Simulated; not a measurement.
# Na3Cl2: trial inputs, part 2 of 2

The task: vary one input for Na3Cl2 at random, run each variation, and where one fails, undo its changes one group at a time.

DFT PBE, scalar-relativistic, plane waves, PAW for the reference; the trials change it, as their inputs show. Earlier steps stand in the parts before.

These settings were drawn at random to show what each does; none of the numbers is a converged property of the crystal.

The input of step 2, to which the differences refer:

```yaml
crystal:
  lattice:
    - [1.759951, -10.170256, 0.0]
    - [1.759951, 10.170256, 0.0]
    - [0.0, 0.0, 3.527636]
  atoms:
    - { symbol: Na, position: [0.5, 0.5, 0.0] }
    - { symbol: Na, position: [0.331011, 0.668989, 0.0] }
    - { symbol: Na, position: [0.668989, 0.331011, 0.0] }
    - { symbol: Cl, position: [0.913402, 0.086598, 0.5] }
    - { symbol: Cl, position: [0.086598, 0.913402, 0.5] }
basis:
  ecutwfc: 420
kpoints:
  mp_grid: { grid: [4, 4, 4] }
hamiltonian:
  xc: pbe
scf:
  occupations: { method: gaussian, width: 0.1 }
output:
  forces: true
  stress: true
  eigenvalues: true
```

### Step 7. Trial 4

The input, input.yaml:

```yaml
crystal:
  lattice:
    - [1.759951, -10.170256, 0.0]
    - [1.759951, 10.170256, 0.0]
    - [0.0, 0.0, 3.527636]
  atoms:
    - { symbol: Na, position: [0.4751170203, 0.4829806234, -0.0454117742] }
    - { symbol: Na, position: [0.3092611399, 0.6541220272, 0.0307396415] }
    - { symbol: Na, position: [0.669886639, 0.337148575, -0.0490710518] }
    - { symbol: Cl, position: [0.9025967872, 0.0750013778, 0.5086826344] }
    - { symbol: Cl, position: [0.0777324387, 0.9028219632, 0.4885282378] }
basis:
  ecutwfc: 420
kpoints:
  mp_grid: { grid: [1, 1, 1] }
hamiltonian:
  xc: pbe
scf:
  occupations: { method: gaussian, width: 0.1 }
  mixing: { ndim: 12 }
  max_iter: 40
output:
  forces: true
  stress: true
  eigenvalues: true
```

Launch:

```bash
> dft run input.yaml --threads 1 --pin off --max-ram 1331MiB --backend cpu --events-out ev --progress --plain --runs-dir out
```

The log of the run, cut to the lines that bear on the results:

```text
[...]
SCF converged after 8 iterations
Free energy (F): -6620.935324 eV
[...]
E sigma→0 (E₀):  -6620.907114 eV
Entropy (-TS):   -0.056419 eV (-11.284 meV/atom)
Fermi energy:    2.746006 eV
[...]
--- Forces (eV/Å), atoms counted from 1 ---
  atom   1  Na     0.00767580    -0.05241215     0.02753431
  atom   2  Na     0.00914705     0.10882567     0.01673224
  atom   3  Na    -0.01683294    -0.11087103     0.01490123
  atom   4  Cl    -0.01202804     0.21670165    -0.01611557
  atom   5  Cl     0.01199426    -0.16233353    -0.04449569
[...]
--- Stress (GPa, compression-positive) ---
       11.305594      -0.019750       0.001227
       -0.019749       2.299988      -0.134872
        0.001227      -0.134872      10.866129
  P = ⅓ Tr σ = 8.1572 GPa (81.572 kbar)
--- Band table (eV) ---
  k-point 0: bands = ["-49.3983", "-48.9017", "-48.8529", "-21.3444", "-21.2862", "-21.2832", "-20.8343", "-20.7998", "-20.7974", "-20.7861", "-20.7501", "-20.7483", "-11.9593", "-11.7615", "-1.4487", "-0.2102", "0.8151", "0.8252", "0.9656", "0.9761", "2.7460", "6.1162", "6.2678", [...]
```

Wall time 0.77 s (1 thread of an Arm CPU, shared host); peak memory 0.26 GiB.

The run converges in 8 SCF iterations on 1 irreducible k-points: energy 759 meV per atom above the reference, pressure 8.16 GPa, largest force 0.218 eV/Å, no gap on the mesh.

### Step 8. Trial 5

input.yaml, as its differences from that of step 2:

```diff
@@ -19,2 +19,5 @@
   occupations: { method: gaussian, width: 0.1 }
+  n_extra_bands: 8
+  convergence: { dr2_threshold: 0 }
+  max_iter: 82
 output:
```

Launch:

```bash
> dft run input.yaml --threads 1 --pin off --max-ram 1331MiB --backend cpu --events-out ev --progress --plain --runs-dir out
```

The log of the run:

```text
Error: invalid value for `scf.convergence.dr2_threshold`: must be finite and > 0; got 0 eV
```

Run time: 0.01 s. Hardware: 1 thread, shared host; peak memory 0.05 GiB.

The program refuses the input.

### Step 9. Trial 5, with the SCF limits set back

input.yaml, as its differences from that of step 8:

```diff
@@ -20,3 +20,2 @@
   n_extra_bands: 8
-  convergence: { dr2_threshold: 0 }
   max_iter: 82
```

Launch:

```bash
> dft run input.yaml --threads 1 --pin off --max-ram 1331MiB --backend cpu --events-out ev --progress --plain --runs-dir out
```

The log of the run, cut to the lines that bear on the results:

```text
[...]
SCF converged after 7 iterations
Free energy (F): -6624.704928 eV
[...]
E sigma→0 (E₀):  -6624.700132 eV
Entropy (-TS):   -0.009592 eV (-1.918 meV/atom)
Fermi energy:    4.293611 eV
[...]
--- Forces (eV/Å), atoms counted from 1 ---
  atom   1  Na     0.00000000     0.00000000     0.00000000
  atom   2  Na     0.00000000    -0.00516870     0.00000000
  atom   3  Na     0.00000000     0.00516870     0.00000000
  atom   4  Cl     0.00000000    -0.01422333     0.00000000
  atom   5  Cl     0.00000000     0.01422333     0.00000000
[...]
--- Stress (GPa, compression-positive) ---
        0.199015       0.000000       0.000000
        0.000000       0.162716       0.000000
        0.000000       0.000000      -0.114234
  P = ⅓ Tr σ = 0.0825 GPa (0.825 kbar)
--- Band table (eV; the first three rows and the last of 21) ---
[...]
```

It took 4 s on 1 thread of an Arm CPU, shared host; peak memory 0.34 GiB.

The run converges in 7 SCF iterations on 21 irreducible k-points: the reference's energy to 0.01 meV per atom, pressure 0.08 GPa, largest force 0.014 eV/Å, no gap on the mesh.

### Step 10. Trial 6

input.yaml, as its differences from that of step 2:

```diff
@@ -12,5 +12,6 @@
 basis:
-  ecutwfc: 420
+  ecutwfc: 380
+  ecutrho_ratio: 3
 kpoints:
-  mp_grid: { grid: [4, 4, 4] }
+  mp_grid: { kspacing: 0.44 }
 hamiltonian:
@@ -19,2 +20,3 @@
   occupations: { method: gaussian, width: 0.1 }
+  lower_state_search: standard
 output:
```

Launch:

```bash
> dft run input.yaml --threads 1 --pin off --max-ram 1331MiB --backend cpu --events-out ev --progress --plain --runs-dir out
```

The log of the run, cut to the lines that bear on the results:

```text
Warning: basis.ecutwfc = 380 eV is below the records' recommended 420 eV, and the density's cutoff is lower with it unless basis.ecutrho_ratio is high enough to keep the records' density cutoff: compare with a run at a higher cutoff
Warning: basis.ecutrho_ratio = 3 (ecutrho = 1140 eV) is below the records' recommended 1680 eV
settings of this run that can trade accuracy for cost: basis.ecutrho_ratio < 4. Do not mix this run's numbers with those of runs without the same settings; the input reference describes each key
Warning: RAYON_NUM_THREADS=1 ignored (pool sized by the plan → 1); use --threads N
[...]
Pseudopotentials: kind: paw
Pseudopotential: Na, paw, valence charge 9, recommended cutoff 420 eV (normal), Na.paw
Pseudopotential: Cl, paw, valence charge 7, recommended cutoff 420 eV (normal), Cl.paw
Functional definition: PBE
[...]
Crystal: 5 atoms, lattice volume = 126.283 Å³
Basis set: ecut = 380 eV, 2127 PW (Γ), FFT grids on a1+a2, a2, a3, exchange–correlation on 48×128×48 points (8 copies of the dense FFT grid, shifted against one another)
[...]
SCF iter   7: F=-6624.660861 eV  HF=-6624.660861 eV  |F-HF|=5.72e-9  |Δ(HF+E_count)|=   5.85e-8  Δρ=3.42e-6  dr2=2.40e-8  ethr=2.44e-10  ⟨swp⟩=8.5  Hψ=2750  notcnv=0
[...]
SCF converged after 7 iterations
Free energy (F): -6624.660861 eV
[...]
E sigma→0 (E₀):  -6624.658921 eV
Entropy (-TS):   -0.003881 eV (-0.776 meV/atom)
Fermi energy:    4.653170 eV
[...]
--- Forces (eV/Å), atoms counted from 1 ---
  atom   1  Na     0.00000000     0.00000000     0.00000000
  atom   2  Na     0.00000000    -0.01148381     0.00000000
  atom   3  Na     0.00000000     0.01148381     0.00000000
  atom   4  Cl     0.00000000    -0.00245544     0.00000000
  atom   5  Cl     0.00000000     0.00245544     0.00000000
[...]
--- Stress (GPa, compression-positive) ---
        0.163170       0.000000       0.000000
        0.000000       0.119347       0.000000
        0.000000       0.000000      -0.054679
  P = ⅓ Tr σ = 0.0759 GPa (0.759 kbar)
--- Band table (eV; the first three rows and the last of 27) ---
[... band rows left out ...]
[...]
settings of this run that can trade accuracy for cost: basis.ecutrho_ratio < 4. Do not mix this run's numbers with those of runs without the same settings; the input reference describes each key
```

Run time: 6.6 s. Hardware: 1 thread of an Arm CPU, shared host; peak memory 0.35 GiB.

The run converges in 7 SCF iterations on 27 irreducible k-points: energy 8.24 meV per atom above the reference, pressure 0.08 GPa, largest force 0.011 eV/Å, no gap on the mesh. It warns that the cutoff lies under the recommended one.

### Step 11. Trial 7

input.yaml, as its differences from that of step 2:

```diff
@@ -11,2 +11,3 @@
     - { symbol: Cl, position: [0.086598, 0.913402, 0.5] }
+total_charge: -0.1
 basis:
```

Launch:

```bash
> dft run input.yaml --threads 1 --pin off --max-ram 1331MiB --backend cpu --events-out ev --progress --plain --runs-dir out
```

The log of the run, cut to the lines that bear on the results:

```text
[...]
SCF converged after 7 iterations
Free energy (F): -6624.265584 eV
[...]
E sigma→0 (E₀):  -6624.263951 eV
Entropy (-TS):   -0.003265 eV (-0.653 meV/atom)
Fermi energy:    4.506140 eV
[...]
--- Forces (eV/Å), atoms counted from 1 ---
  atom   1  Na     0.00000000     0.00000000     0.00000000
  atom   2  Na     0.00000000     0.14906149     0.00000000
  atom   3  Na     0.00000000    -0.14906149     0.00000000
  atom   4  Cl     0.00000000    -0.12831935     0.00000000
  atom   5  Cl     0.00000000     0.12831935     0.00000000
[...]
--- Stress (GPa, compression-positive) ---
       -0.019965       0.000000       0.000000
        0.000000       0.171268       0.000000
        0.000000       0.000000      -0.316586
  P = ⅓ Tr σ = -0.0551 GPa (-0.551 kbar)
--- Band table (eV; the first three rows and the last of 21) ---
  k-point 0: bands = ["-49.5665", "-48.8474", "-48.8468", "-21.4866", "-21.4617", "-21.4613", "-20.7658", "-20.7536", "-20.7518", "-20.7517", "-20.7510", "-20.7505", "-12.5239", "-12.3519", "-1.7262", "-0.5224", "0.2691", "0.2869", "0.3858", "0.4027", "2.7879", "5.8316", "6.0734", [...]
[...]
```

It took 3.8 s on 1 thread of an Arm CPU, shared host; peak memory 0.34 GiB.

The run converges in 7 SCF iterations on 21 irreducible k-points: pressure -0.06 GPa (with the neutralising background of the charged cell), largest force 0.149 eV/Å, no gap on the mesh.

### Step 12. Results

The summary covers parts 1 to 2.

```
trial                                                                              keys drawn  first outcome        set back  last run, energy against the reference (per atom)  its CPU time
    1                                                           the band count, the structure      converged            none                                           13.9 meV         4.3 s
    2                                                                  the charge, the mixing        refused      the charge                                           0.00 meV         4.5 s
    3                                           the k-points, the occupations, the functional      converged            none                                                n/a        0.85 s
    4                                 the structure, the SCF limits, the k-points, the mixing      converged            none                                            759 meV        0.76 s
    5                                                          the band count, the SCF limits        refused  the SCF limits                                           0.00 meV           4 s
    6  the wavefunction cutoff, the k-points, the density cutoff, the search for lower states      converged            none                                           8.24 meV         6.6 s
    7                                                                              the charge      converged            none                                                n/a         3.8 s
```

Of the 7 drawn inputs in this table 5 converged at once. Energies (at zero smearing) are compared only where functional, U, dispersion, potentials, charge, fields and number of atoms are the reference's. The inputs are trials, many of them unsound on purpose. Their numbers show the effect of the settings and aren't properties of the material.
